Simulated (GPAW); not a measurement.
TaCo: band structure with PBEsol

TaCo:

```xyz
2
Lattice="3.0684 0.0000 0.0000 0.0000 3.0684 0.0000 0.0000 0.0000 3.0684" Properties=species:S:1:pos:R:3 pbc="T T T"
Ta    0.0000    0.0000    0.0000
Co    1.5342    1.5342    1.5342
```

The cell comes from a database or a generator and needn't be the stable form of this composition.

- Program: GPAW 26.7.0
- Task: band structure
- Functional: PBEsol
- Potentials or basis: PAW data sets generated in the run's folder for this functional
- Cutoff: 600 eV
- Basis: pw
- k mesh: 9 × 9 × 9
- Occupations: fermi-dirac, width 0.05 eV
- Spin: collinear spin, ferromagnetic start
- Starting moments: [0.0, 2.0] μB
- Maxiter: 150
- Band path: GXMGRX,MR
- Band points: 80

- Pressure: -5.9 GPa
- Band gap along the path: none (metal or under the smearing width)
- Net moment: 1.69 μB per cell
- Site moments: Ta +0.23; Co +1.36 μB

Levels at the corners of the path, in eV from the Fermi level:
Spin up:
| point | band 9 | band 10 | band 11 | band 12 | band 13 | band 14 | band 15 | band 16 |
| --- | --- | --- | --- | --- | --- | --- | --- | --- |
| Γ | -2.38 | -2.38 | -0.19 | -0.19 | 4.00 | 4.00 | 4.00 | 7.92 |
| X | -2.38 | -1.99 | -1.91 | -1.22 | 0.37 | 0.37 | 3.46 | 5.53 |
| M | -2.06 | -1.53 | 0.30 | 0.30 | 0.65 | 3.10 | 3.10 | 5.16 |
| Γ | -2.38 | -2.38 | -0.19 | -0.19 | 4.00 | 4.00 | 4.00 | 7.92 |
| R | -3.01 | -3.01 | -2.03 | -2.03 | 4.98 | 5.35 | 5.35 | 7.79 |
| X | -2.38 | -1.99 | -1.91 | -1.22 | 0.37 | 0.37 | 3.46 | 5.53 |
| M | -2.06 | -1.53 | 0.30 | 0.30 | 0.65 | 3.10 | 3.10 | 5.16 |
| R | -3.01 | -3.01 | -2.03 | -2.03 | 4.98 | 5.35 | 5.35 | 7.79 |
Spin down:
| point | band 8 | band 9 | band 10 | band 11 | band 12 | band 13 |
| --- | --- | --- | --- | --- | --- | --- |
| Γ | -1.50 | -1.50 | -1.50 | 1.09 | 1.09 | 4.27 |
| X | -1.62 | -1.45 | -1.45 | -1.00 | 0.45 | 0.52 |
| M | -2.65 | -0.02 | 0.16 | 0.47 | 0.47 | 1.34 |
| Γ | -1.50 | -1.50 | -1.50 | 1.09 | 1.09 | 4.27 |
| R | -2.19 | -2.19 | -2.19 | 0.02 | 0.02 | 5.41 |
| X | -1.62 | -1.45 | -1.45 | -1.00 | 0.45 | 0.52 |
| M | -2.65 | -0.02 | 0.16 | 0.47 | 0.47 | 1.34 |
| R | -2.19 | -2.19 | -2.19 | 0.02 | 0.02 | 5.41 |

It took 95 s on 1 thread of Arm Neoverse V1 (shared host), peak memory 0.29 GiB.

Caveat: spin-orbit coupling is left out, which moves the levels of the heavy elements.
